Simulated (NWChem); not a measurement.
**RbI (SMILES [Rb][I]): PBE0/def2-TZVPD (core potential)**

We compute a structure relaxation of RbI. 

The results are computed with NWChem 7.3.0.

6 further runs of the same task are left out: 6 set aside as unsound or not needed.

**Experimental background.**

Huber and Herzberg, Constants of Diatomic Molecules quotes, for the gas: bond length 3.17688 Å.

The results are compared with them further down.

**1. Starting point**

RbI: 2 atoms, total charge 0, spin state singlet. SMILES: `[Rb][I]`. Geometry: the measured bond length. The run starts from this shape.

Bond lengths: Rb1–I2 3.177 Å.

**2. A geometry optimisation at PBE0/def2-TZVPD (core potential)**

The input, job.nw:

```
start job
memory total 2200 mb

geometry units atomic
Rb     0.00000000     0.00000000     0.00000000
I      0.00000000     0.00000000     6.00343124
end

basis spherical bse
* library def2-TZVPD
end

ecp bse
Rb library def2-TZVPD
I library def2-TZVPD
end

dft
xc pbe0
grid fine
convergence energy 1e-08
iterations 100
mulliken
noprint "final vectors analysis"
end

driver
tight
maxiter 40
end

task dft optimize
```

On the command line:

```
$ nwchem job.nw > job.out
```

Log:

```text
[...]
 Group name             C4v
[...]
          Wavefunction type:  closed shell.
          No. of atoms     :     2
          No. of electrons :    34
[...]
          Charge           :     0
          Spin multiplicity:     1
[...]
          AO basis - number of functions:    92
[...]
              XC Information
              --------------
                         PBE0 Method XC Functional
                     Hartree-Fock (Exact) Exchange  0.250
          PerdewBurkeErnzerhof Exchange Functional  0.750
            Perdew 1991 LDA Correlation Functional  1.000 local
           PerdewBurkeErnz. Correlation Functional  1.000 non-local
[...]
 d= 0,ls=0.0,diis     1   -321.8738349852 -3.59D+02  1.01D-02  1.50D-01     1.6
[...]
         Total DFT energy =     -321.898976896785
[...]
  wavefunction    = closed shell
[...]
@    0    -321.89897690  0.0D+00  0.00405  0.00405  0.00000  0.00000     13.3
[...]
         Total DFT energy =     -321.898998312232
[...]
@    1    -321.89905547 -7.9D-05  0.00317  0.00317  0.00629  0.01089     26.0
[...]
@    3    -321.89918916 -9.0D-07  0.00002  0.00002  0.00197  0.00342     45.0
[...]
         Total DFT energy =     -321.899189178921
[...]
         Total DFT energy =   -321.899189178921
[...]
@    4    -321.89918918 -2.1D-08  0.00000  0.00000  0.00014  0.00025     52.3
[...]
 d= 0,ls=0.0,diis     2   -321.8991891786 -4.95D-12  3.51D-07  1.67D-09    54.2
         Total DFT energy =     -321.899189178618
      One electron energy =     -633.846884241808
           Coulomb energy =      301.177895508893
    Exchange-Corr. energy =      -26.045943426416
 Nuclear repulsion energy =       36.815742980713
[...]
      Total Density - Mulliken Population Analysis
     ---------------------------------------------
    Atom       Charge   Shell Charges
 -----------   ------   -------------------------------------------------------
    1 Rb   9     8.15   0.03 -0.30  1.48  0.79  0.08 -0.01  4.84  1.14  0.04 -0.01  0.04  0.04 -0.00
    2 I   25    25.85   0.19 -0.78  1.62  0.99  1.12  0.84  0.03 -0.49  6.44  1.40  2.85  1.57  0.07  9.18  0.80  0.03  0.00  0.00  0.00
[...]
         Total DFT energy =   -321.899189178618
[...]
                         DFT ENERGY GRADIENTS
    atom               coordinates                        gradient
                 x          y          z           x          y          z
   1 Rb      0.000000   0.000000  -3.589396    0.000000   0.000000   0.000000
   2 I       0.000000   0.000000   2.522120    0.000000   0.000000  -0.000000
[...]
@    5    -321.89918918  3.0D-10  0.00000  0.00000  0.00000  0.00000     59.6
[...]
      Optimization converged
[...]
@    5    -321.89918918  3.0D-10  0.00000  0.00000  0.00000  0.00000     59.6
[...]
```

It took 60 s on 1 thread of Intel Xeon Platinum 8488C (Sapphire Rapids), shared host; peak memory 0.13 GiB.

Steps, from the record of the run:

```
step  energy from the first frame kept (eV)
   0                                 0.0000
   1                                -0.0021
   2                                -0.0058
   3                                -0.0058
   4                                -0.0058
   5                                -0.0058
```

After the run. Bond lengths: Rb1–I2 3.234 Å.

**3. What came out**

At PBE0/def2-TZVPD (core potential):

```
               quantity          value
total energy at the end  -321.89919 Eh
          dipole moment        11.73 D
            bond length        3.234 Å
```

At the final geometry: Bond lengths: Rb1–I2 3.234 Å. The optimisation took 6 steps and changed the energy by -0.006 eV. The measured bond length is 3.177 Å (Huber and Herzberg, Constants of Diatomic Molecules); the computed value is 0.057 Å (1.8 %) too high.
